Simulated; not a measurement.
# AsAu3: which structure is lowest, part 4 of 4

2 trial structures of AsAu3 are relaxed, then compared.

DFT PBE, scalar-relativistic, plane waves, PAW.

### Step 8. Full relaxation (candidate B)

Input file input.yaml:

```yaml
crystal:
  lattice:
    - [0.0, 3.3292441638, 3.3292441638]
    - [3.3292441638, 0.0, 3.3292441638]
    - [3.3292441638, 3.3292441638, 0.0]
  atoms:
    - { symbol: As, position: [0.0, 0.0, 0.0] }
    - { symbol: Au, position: [0.5, 0.5, 0.5] }
    - { symbol: Au, position: [0.25, 0.25, 0.25] }
    - { symbol: Au, position: [0.75, 0.75, 0.75] }
basis:
  ecutwfc: 420
kpoints:
  mp_grid: { grid: [12, 12, 12] }
hamiltonian:
  xc: pbe
scf:
  occupations: { method: gaussian, width: 0.1 }
output:
  forces: true
  stress: true
  eigenvalues: true
relax:
  adjacent_minimum: "off"
  f_tol: 0.01
  max_steps: 80
  cell: { stress_tol: 0.05 }
```

Run with:

```
> dft run input.yaml --threads 1 --pin off --max-ram 2560MiB --backend cpu --events-out ev --progress --plain --runs-dir out
```

Log:

```text
Warning: RAYON_NUM_THREADS=1 ignored (pool sized by the plan → 1); use --threads N
Engine: dft, x86_64-unknown-linux-gnu
Pseudopotentials: kind: paw
Pseudopotential: As, paw, valence charge 15, recommended cutoff 420 eV (normal), As.paw
Pseudopotential: Au, paw, valence charge 19, recommended cutoff 420 eV (normal), Au.paw
Functional definition: PBE
  parameter kappa = 0.804
  parameter beta = 0.06672455060314922
  exchange = pbe_x(kappa = kappa, mu = beta*pi^2/3)
  correlation = pbe_c(beta = beta)
Crystal: 4 atoms, lattice volume = 73.802 Å³
Basis set: ecut = 420 eV, 1459 PW (Γ), exchange–correlation on 64×64×64 points (8 copies of the dense FFT grid, shifted against one another)
Bands: 44, of which v1, the nominal top of the filled ones, is band 36 counted from 1 (35 counted from 0)
Symmetry: 48 space group operations
Space group: Fm-3m (ITA 225), of the structure as read, at distance tolerance 4.2e-5 Å
k-points: 72 of 1728
Non-local potential: As, projectors of the file, l = 0: 2, l = 1: 2, l = 2: 3, l = 3: 1
Non-local potential: Au, projectors of the file, l = 0: 3, l = 1: 2, l = 2: 2, l = 3: 1
PAW form: soft (Blöchl's): semilocal exchange-correlation on the pseudo side does not see the compensation charge
PAW one-centre angular grid: As, 590 points (default); XC on 64 Gauss nodes
PAW one-centre angular grid: Au, 590 points (default); XC on 64 Gauss nodes
Initial density: superposition of atomic densities (neutral atoms: chi_scale 0, normalization atom), corrected by the library's trained network
Initial wavefunctions: pseudopotential atomic-orbital guess
Functional: x = pbe(κ = 0.804, μ = 0.2195149727645171), c = pbe(β = 0.06672455060314922)
SCF iter   1: F=—  HF=-44303.207402 eV  |F-HF|=—  |Δ(HF+E_count)|=         —  Δρ=2.47e-3  dr2=6.42e-3  ethr=1.77e-3  ⟨swp⟩=5.8  Hψ=10565  notcnv=0  defer=24
preconditioner: auto → Kerker (q_TF=auto, 2.717 Å⁻¹)  [metal: Δε(μ)=0.046 eV  Ē_g=9.684 eV  σ=0.100 eV  W_gap=0.26  n_scr=26 (ndim 8)  ℏωp=26.6 eV  f_vac=0.000  D(μ)=1.90/eV (n_scr^D=14)]
SCF iter   2: F=—  HF=-44303.208797 eV  |F-HF|=—  |Δ(HF+E_count)|=   1.39e-3  Δρ=1.23e-3  dr2=1.38e-3  ethr=8.92e-6  ⟨swp⟩=2.0  Hψ=4744  notcnv=0  defer=44
SCF iter   3: F=—  HF=-44303.208742 eV  |F-HF|=—  |Δ(HF+E_count)|=   5.54e-5  Δρ=3.58e-4  dr2=1.23e-4  ethr=1.92e-6  ⟨swp⟩=2.1  Hψ=3469  notcnv=0  defer=44
SCF iter   4: F=—  HF=-44303.208736 eV  |F-HF|=—  |Δ(HF+E_count)|=   5.67e-6  Δρ=9.25e-5  dr2=5.38e-6  ethr=1.71e-7  ⟨swp⟩=2.0  Hψ=4695  notcnv=0  defer=44
SCF iter   5: F=—  HF=-44303.208733 eV  |F-HF|=—  |Δ(HF+E_count)|=   3.35e-6  Δρ=4.44e-5  dr2=1.11e-6  ethr=7.47e-9  ⟨swp⟩=2.0  Hψ=4696  notcnv=0  defer=44
SCF iter   6: F=—  HF=-44303.208733 eV  |F-HF|=—  |Δ(HF+E_count)|=   2.33e-8  Δρ=1.21e-5  dr2=1.31e-7  ethr=1.54e-9  ⟨swp⟩=2.1  Hψ=5140  notcnv=0  defer=44
SCF iter   7: F=-44303.208733 eV  HF=-44303.208733 eV  |F-HF|=4.07e-10  |Δ(HF+E_count)|=   8.80e-9  Δρ=3.63e-6  dr2=7.18e-9  ethr=1.39e-10  ⟨swp⟩=8.2  Hψ=12728  notcnv=0
SCF 1 converged in 7 iterations: F = -44303.208733 eV  dr2 = 7.18e-9
relax step   1: F+E_penalty+E_count = -44303.20873297 eV  Δ(F+E_penalty+E_count) = +0.000e0 eV  max|allowed force component| = 5.089e-17 eV/Å  Δτ_max = 0.0000 Å  P = +0.591 GPa  Ω = 73.802 Å³  (7 SCF iters, dr2 threshold 1.00e-7 eV, accepted)
Crystal: 4 atoms, lattice volume = 74.820 Å³
Initial density: handed on by an earlier stage of this run
Initial wavefunctions: those handed on with the density
iter 1 solved again at ethr=3.94e-6 eV; its pass at ethr=3.10e-3 eV (dr2=2.84e-3 eV) is discarded
SCF iter   1: F=—  HF=-44303.207797 eV  |F-HF|=—  |Δ(HF+E_count)|=         —  Δρ=1.42e-3  dr2=3.03e-3  ethr=3.94e-6  ⟨swp⟩=1.5  Hψ=13455  notcnv=0
preconditioner: auto → Kerker (q_TF=auto, 2.711 Å⁻¹)  [metal: Δε(μ)=0.045 eV  Ē_g=9.579 eV  σ=0.100 eV  W_gap=0.25  n_scr=26 (ndim 8)  ℏωp=26.5 eV  f_vac=0.000  D(μ)=1.90/eV (n_scr^D=14)]
SCF iter   2: F=—  HF=-44303.207179 eV  |F-HF|=—  |Δ(HF+E_count)|=   6.19e-4  Δρ=6.09e-4  dr2=5.61e-4  ethr=3.94e-6  ⟨swp⟩=1.1  Hψ=3174  notcnv=0
SCF iter   3: F=—  HF=-44303.207048 eV  |F-HF|=—  |Δ(HF+E_count)|=   1.31e-4  Δρ=2.09e-4  dr2=3.96e-5  ethr=7.79e-7  ⟨swp⟩=2.7  Hψ=4835  notcnv=0
SCF iter   4: F=—  HF=-44303.207036 eV  |F-HF|=—  |Δ(HF+E_count)|=   1.19e-5  Δρ=5.72e-5  dr2=1.72e-6  ethr=5.50e-8  ⟨swp⟩=2.0  Hψ=4901  notcnv=0
SCF iter   5: F=-44303.207035 eV  HF=-44303.207035 eV  |F-HF|=2.73e-8  |Δ(HF+E_count)|=   8.84e-7  Δρ=2.23e-5  dr2=2.29e-7  ethr=5.56e-10  ⟨swp⟩=5.3  Hψ=12645  notcnv=0
SCF 2 converged in 5 iterations: F = -44303.207035 eV  dr2 = 2.29e-7
relax step   2: F+E_penalty+E_count = -44303.20703482 eV  Δ(F+E_penalty+E_count) = +1.698e-3 eV  max|allowed force component| = 1.688e-16 eV/Å  Δτ_max = 0.0000 Å  P = -1.006 GPa  Ω = 74.820 Å³  energy of the carried Pulay correction = -3.038e-4 eV  (5 SCF iters, dr2 threshold 4.00e-7 eV, rejected (line search))
Crystal: 4 atoms, lattice volume = 74.175 Å³
iter 1 solved again at ethr=1.22e-6 eV; its pass at ethr=3.10e-3 eV (dr2=8.78e-4 eV) is discarded
SCF iter   1: F=—  HF=-44303.209590 eV  |F-HF|=—  |Δ(HF+E_count)|=         —  Δρ=8.98e-4  dr2=1.18e-3  ethr=1.22e-6  ⟨swp⟩=2.0  Hψ=13540  notcnv=0
preconditioner: auto → Kerker (q_TF=auto, 2.715 Å⁻¹)  [metal: Δε(μ)=0.044 eV  Ē_g=9.621 eV  σ=0.100 eV  W_gap=0.24  n_scr=26 (ndim 8)  ℏωp=26.6 eV  f_vac=0.000  D(μ)=1.96/eV (n_scr^D=14)]
SCF iter   2: F=—  HF=-44303.209352 eV  |F-HF|=—  |Δ(HF+E_count)|=   2.38e-4  Δρ=3.78e-4  dr2=2.06e-4  ethr=1.22e-6  ⟨swp⟩=2.5  Hψ=4333  notcnv=0
SCF iter   3: F=—  HF=-44303.209296 eV  |F-HF|=—  |Δ(HF+E_count)|=   5.58e-5  Δρ=1.28e-4  dr2=1.71e-5  ethr=2.86e-7  ⟨swp⟩=2.0  Hψ=4356  notcnv=0
SCF iter   4: F=—  HF=-44303.209291 eV  |F-HF|=—  |Δ(HF+E_count)|=   5.57e-6  Δρ=3.77e-5  dr2=6.65e-7  ethr=2.38e-8  ⟨swp⟩=2.0  Hψ=4801  notcnv=0
SCF iter   5: F=—  HF=-44303.209292 eV  |F-HF|=—  |Δ(HF+E_count)|=   1.91e-6  Δρ=1.44e-5  dr2=8.16e-8  ethr=9.24e-10  ⟨swp⟩=2.1  Hψ=5439  notcnv=0
SCF iter   6: F=—  HF=-44303.209292 eV  |F-HF|=—  |Δ(HF+E_count)|=   2.51e-8  Δρ=3.02e-6  dr2=6.60e-9  ethr=1.13e-10  ⟨swp⟩=2.1  Hψ=4637  notcnv=0
SCF iter   7: F=—  HF=-44303.209292 eV  |F-HF|=—  |Δ(HF+E_count)|=  1.67e-10  Δρ=7.27e-7  dr2=4.54e-10  ethr=9.16e-12  ⟨swp⟩=2.8  Hψ=5750  notcnv=0
SCF iter   8: F=—  HF=-44303.209292 eV  |F-HF|=—  |Δ(HF+E_count)|=    0.00e0  Δρ=3.28e-7  dr2=7.65e-11  ethr=1.00e-12  ⟨swp⟩=4.7  Hψ=11122  notcnv=0
SCF iter   9: F=-44303.209292 eV  HF=-44303.209292 eV  |F-HF|=0.00e0  |Δ(HF+E_count)|=  2.91e-11  Δρ=4.66e-8  dr2=9.76e-13  ethr=1.00e-12  ⟨swp⟩=4.0  Hψ=10039  notcnv=0
SCF 3 converged in 9 iterations: F = -44303.209292 eV  dr2 = 9.76e-13
relax step   3: F+E_penalty+E_count = -44303.20929249 eV  Δ(F+E_penalty+E_count) = -5.595e-4 eV  max|allowed force component| = 1.804e-16 eV/Å  Δτ_max = 0.0000 Å  P = -0.012 GPa  Ω = 74.175 Å³  energy of the carried Pulay correction = -1.120e-4 eV  (9 SCF iters, accepted)
Initial wavefunctions: pseudopotential atomic-orbital guess (no wavefunctions were taken with the density)
iter 1 solved again at ethr=3.56e-9 eV; its pass at ethr=3.10e-3 eV (dr2=2.57e-6 eV) is discarded
SCF iter   1: F=—  HF=-44303.209400 eV  |F-HF|=—  |Δ(HF+E_count)|=         —  Δρ=1.02e-5  dr2=1.37e-8  ethr=3.56e-9  ⟨swp⟩=4.2  Hψ=20582  notcnv=0
preconditioner: auto → Kerker (q_TF=auto, 2.715 Å⁻¹)  [metal: Δε(μ)=0.045 eV  Ē_g=9.630 eV  σ=0.100 eV  W_gap=0.25  n_scr=26 (ndim 8)  ℏωp=26.6 eV  f_vac=0.000  D(μ)=1.93/eV (n_scr^D=14)]
SCF iter   2: F=—  HF=-44303.209395 eV  |F-HF|=—  |Δ(HF+E_count)|=   4.50e-6  Δρ=5.32e-6  dr2=3.64e-9  ethr=1.90e-11  ⟨swp⟩=2.1  Hψ=5583  notcnv=0
SCF iter   3: F=—  HF=-44303.209395 eV  |F-HF|=—  |Δ(HF+E_count)|=   2.08e-9  Δρ=1.27e-6  dr2=2.43e-10  ethr=5.05e-12  ⟨swp⟩=2.8  Hψ=5710  notcnv=0
SCF iter   4: F=-44303.209395 eV  HF=-44303.209395 eV  |F-HF|=0.00e0  |Δ(HF+E_count)|=  1.24e-10  Δρ=1.64e-7  dr2=1.74e-11  ethr=1.00e-12  ⟨swp⟩=5.0  Hψ=11505  notcnv=0
SCF 4 converged in 4 iterations: F = -44303.209395 eV  dr2 = 1.74e-11
relax step   4: F+E_penalty+E_count = -44303.20939543 eV  Δ(F+E_penalty+E_count) = -1.029e-4 eV  max|allowed force component| = 1.133e-16 eV/Å  Δτ_max = 0.0000 Å  P = -0.012 GPa  Ω = 74.175 Å³  stress off target by 1.22e-2 GPa  SCF on the basis re-selected at this cell (its energy is not comparable with the rows above)  (4 SCF iters)
basis re-selected at this cell: Δ(F+E_penalty+E_count) = -1.029e-4 eV, ΔP = -0.001 GPa vs the last step (what re-selecting the basis moved, of the pressure what is left beyond the Pulay correction that the steps carried, after the strain that the cell walked since its last selection, with what the two solves' SCF thresholds leave and, on support functions, any second-order correction that the steps lacked; it is no measure of the basis error at this ecutwfc). This SCF's stress stands 1.22e-2 GPa from its target on what of the cell is left free (relax.cell.stress_tol is 5.00e-2 GPa) and its largest allowed force component is 1.13e-16 eV/Å (relax.f_tol is 1.00e-2 eV/Å): within both
SCF converged after 4 iterations
Free energy (F): -44303.209395 eV
Harris-Foulkes:  -44303.209395 eV  (|F-HF|=0.00e0)
Internal energy: -44303.199736 eV  (E = F + TS)
E sigma→0 (E₀):  -44303.204566 eV
Entropy (-TS):   -0.009660 eV (-2.415 meV/atom)
Fermi energy:    17.411761 eV
--- Per-component energies (eV) ---
  E_band       = -946.544244
  E_kinetic    = 1914.363314
  E_local      = -6986.872924  (includes V_loc(G=0)·N_el)
  E_nonlocal   = -448.389944
  E_hartree    = 3164.654236
  E_xc         = -762.074990
  E_vxc        = -903.229543  (∫ρ·V_xc dr)
  E_paw        = -30954.482023  (= ΣΔE_a)
  E_vpaw       = -851.727968  (= ΣTr[D̂ρ^β])
  E_aug_tail   = 0.004332  (compensation charges beyond the density's cutoff)
  E_ewald      = -10230.401736
  E_smearing   = -0.009660  (= −TS)
  E_closure    = 0.000000  (closes the sum)
  Σ components = -44303.209395   (vs F -44303.209395, Δ=0.00e0)
--- Forces (eV/Å), atoms counted from 1 ---
  atom   1  As    -0.00000000    -0.00000000    -0.00000000
  atom   2  Au     0.00000000    -0.00000000    -0.00000000
  atom   3  Au    -0.00000000    -0.00000000    -0.00000000
  atom   4  Au     0.00000000     0.00000000     0.00000000
  max |Σ_I F_I| component: 2.78e-17 eV/Å
--- Stress (GPa, compression-positive) ---
       -0.012198       0.000000       0.000000
        0.000000      -0.012198       0.000000
        0.000000       0.000000      -0.012198
  P = ⅓ Tr σ = -0.0122 GPa (-0.122 kbar)
--- Band table (eV; the first three rows and the last of 72) ---
  k-point 0: bands = ["-88.2303", "-88.2291", "-88.0312", "-39.6870", "-39.6870", "-39.6870", "-39.6812", "-39.6812", "-39.6812", "-39.4757", "-39.4757", "-39.4757", "-19.2213", "-19.2213", "-19.2213", "-19.2191", "-19.2191", "4.8360", "11.3568", "11.3568", "11.3568", "11.4626", "11.4626", "12.4467", "12.4467", "12.4467", "12.8461", "14.2165", "14.2165", "14.2165", "14.3770", "14.3770", "14.4037", "14.4037", "17.8178", "17.8178", "17.8178", "19.5964", "21.5492", "21.5492", "21.5492", "23.5186", "23.5186", "23.5186"]
  k-point 1: bands = ["-88.2303", "-88.2292", "-88.0312", "-39.6888", "-39.6875", "-39.6875", "-39.6810", "-39.6810", "-39.6792", "-39.4760", "-39.4755", "-39.4755", "-19.2213", "-19.2213", "-19.2213", "-19.2190", "-19.2190", "4.8862", "11.1318", "11.2828", "11.2828", "11.5907", "11.5907", "12.4419", "12.4419", "12.4542", "13.1428", "14.0401", "14.1058", "14.1058", "14.3645", "14.3645", "14.4558", "14.4558", "17.8239", "17.8239", "17.8365", "19.3087", "21.3648", "21.4743", "21.4743", "23.2021", "23.6029", "23.6029"]
  k-point 2: bands = ["-88.2302", "-88.2292", "-88.0312", "-39.6909", "-39.6885", "-39.6885", "-39.6805", "-39.6805", "-39.6763", "-39.4768", "-39.4750", "-39.4750", "-19.2213", "-19.2213", "-19.2213", "-19.2190", "-19.2190", "5.0285", "10.7505", "11.2330", "11.2330", "11.7864", "11.7864", "12.3855", "12.4386", "12.4386", "13.5367", "13.8924", "13.8924", "13.9063", "14.3342", "14.3342", "14.5000", "14.5000", "17.6363", "17.8389", "17.8389", "18.7851", "21.0365", "21.2697", "21.2697", "23.8714", "23.8714", "24.0452"]
  k-point 71: bands = ["-88.2297", "-88.2297", "-88.0314", "-39.7046", "-39.6893", "-39.6875", "-39.6875", "-39.6692", "-39.6692", "-39.4775", "-39.4775", "-39.4703", "-19.2214", "-19.2214", "-19.2212", "-19.2190", "-19.2190", "5.8857", "10.6846", "10.6846", "11.4009", "12.1492", "12.1879", "12.5600", "12.5600", "12.7648", "12.7648", "13.1162", "13.4293", "13.9108", "14.2432", "14.2432", "14.2852", "14.8012", "14.8012", "14.9815", "19.6231", "19.8331", "20.4668", "20.4668", "24.5582", "24.5582", "26.7992", "27.2728"]
--- Relaxed structure (3 steps of the walk, 2 accepted, 1 SCFs on fresh bases) ---
  F+E_penalty+E_count = -44303.20939543 eV   max|allowed force component| = 1.133e-16 eV/Å   (the final SCF, on the basis selected at the relaxed cell)
  cell:  # Å, volume = 74.1752 Å³
    - [-6.369215041119487e-35, 3.334849814566882, 3.334849814566882]
    - [3.334849814566882, 3.1846075205597433e-35, 3.334849814566882]
    - [3.334849814566882, 3.334849814566882, 1.9107645123358462e-35]
  atoms:
    - { symbol: As, position: [2.0271582880295042e-35, -1.2870995725668054e-35, -2.4951089007330165e-36] }
    - { symbol: Au, position: [0.5, 0.5, 0.5] }
    - { symbol: Au, position: [0.25, 0.25, 0.25] }
    - { symbol: Au, position: [0.7499999999999999, 0.7499999999999999, 0.7499999999999999] }
```

It took 15 s on 1 thread of AMD EPYC 9B45 (Zen 5), shared host; peak memory 0.51 GiB.

Relaxation path:

| step | E - E(step 1) (eV/cell) | largest force component (eV/Å) | pressure (GPa) | volume (Å³) |
| --- | --- | --- | --- | --- |
| 1 | 0.0000 | 0.0000 | 0.59 | 73.80 |
| 2 | 0.0017 | 0.0000 | -1.01 | 74.82 |
| 3 | -0.0006 | 0.0000 | -0.01 | 74.18 |
| 4 | -0.0007 | 0.0000 | -0.01 | 74.18 |

Step 1 is the start. Step 4 repeats the geometry before it on a plane-wave basis chosen anew for that cell, so its energy need not be comparable with the rows above. Step 2 was tried and not accepted.

Lengths and angles in the start's conventional setting:

|  | before | after | change |
| --- | --- | --- | --- |
| a (Å) | 6.658 | 6.670 | +0.2 % |
| b (Å) | 6.658 | 6.670 | +0.2 % |
| c (Å) | 6.658 | 6.670 | +0.2 % |
| volume (Å³/atom) | 18.45 | 18.54 | +0.5 % |
| shortest distance (Å) | 2.883 | 2.888 | +0.2 % |
| space group (0.01 Å) | Fm-3m | Fm-3m | same |

Forces and stress were held to the start's 48 operations: a distortion of lower symmetry was not tested.

### Step 9. Variant: preconditioner local_kerker

Input file input.yaml:

```yaml
crystal:
  lattice:
    - [0.0, 3.3348498146, 3.3348498146]
    - [3.3348498146, 0.0, 3.3348498146]
    - [3.3348498146, 3.3348498146, 0.0]
  atoms:
    - { symbol: As, position: [0.0, 0.0, 0.0] }
    - { symbol: Au, position: [0.5, 0.5, 0.5] }
    - { symbol: Au, position: [0.25, 0.25, 0.25] }
    - { symbol: Au, position: [0.75, 0.75, 0.75] }
basis:
  ecutwfc: 420
kpoints:
  mp_grid: { grid: [12, 12, 12] }
hamiltonian:
  xc: pbe
scf:
  occupations: { method: gaussian, width: 0.1 }
  mixing: { preconditioner: local_kerker }
output:
  forces: true
  eigenvalues: true
  stress: true
```

Run with:

```
> dft run input.yaml --threads 1 --pin off --max-ram 2560MiB --backend cpu --events-out ev --progress --plain --runs-dir out
```

Log (excerpt; [...] marks lines left out):

```text
Warning: RAYON_NUM_THREADS=1 ignored (pool sized by the plan → 1); use --threads N
[...]
[... 4 set-up lines as earlier in the session ...]
[...]
Crystal: 4 atoms, lattice volume = 74.175 Å³
[...]
--- Forces (eV/Å), atoms counted from 1 ---
  atom   1  As     0.00000000     0.00000000    -0.00000000
  atom   2  Au     0.00000000    -0.00000000     0.00000000
  atom   3  Au     0.00000000    -0.00000000    -0.00000000
  atom   4  Au     0.00000000    -0.00000000    -0.00000000
[...]
--- Stress (GPa, compression-positive) ---
       -0.012244      -0.000000       0.000000
        0.000000      -0.012244      -0.000000
        0.000000      -0.000000      -0.012244
  P = ⅓ Tr σ = -0.0122 GPa (-0.122 kbar)
--- Band table (eV; the first three rows and the last of 72) ---
[...]
```

Wall time 3.2 s (1 thread of AMD EPYC 9B45 (Zen 5), shared host); peak memory 0.49 GiB.

| run | ending | energy change | pressure (GPa) | gap (eV) | force (eV/Å) | cycles | time |
| --- | --- | --- | --- | --- | --- | --- | --- |
| step 8 | converged | 0 | 0.0 | 0.00 | 0.00 | - | 15 s |
| variant | converged | 0.0 meV/atom | 0.0 | 0.00 | 0.00 | 6 | 3.2 s |

With the changed mixing the energy agrees within 0.5 meV/atom.

### Step 10. Results

The summary covers parts 1 to 4.

Formation energies count from the elements, computed with the same settings in runs not shown here.

| candidate | start | space group at the end | atoms | volume (Å³/atom) | energy above the lowest (meV/atom) | gap on the mesh (eV) | formation energy (eV/atom) |
| --- | --- | --- | --- | --- | --- | --- | --- |
| A | structure listed in a database for this formula (P6_3/mmc, No. 194) | P6_3/mmc | 8 | 18.36 | 0.0 | 0.00 | +0.155 |
| B | BiF3 (D0_3) type (Fm-3m, No. 225) | Fm-3m | 4 | 18.54 | 72.3 | 0.00 | +0.228 |

What this shows: The lowest is A, in P6_3/mmc; B follows 72 meV/atom higher. The ranking holds among these candidates alone. The lowest formation energy here, +0.16 eV/atom, is positive, so the elements lie lower than the structures tried; another structure of the compound can lie lower. The runs treat Au without spin-orbit coupling.
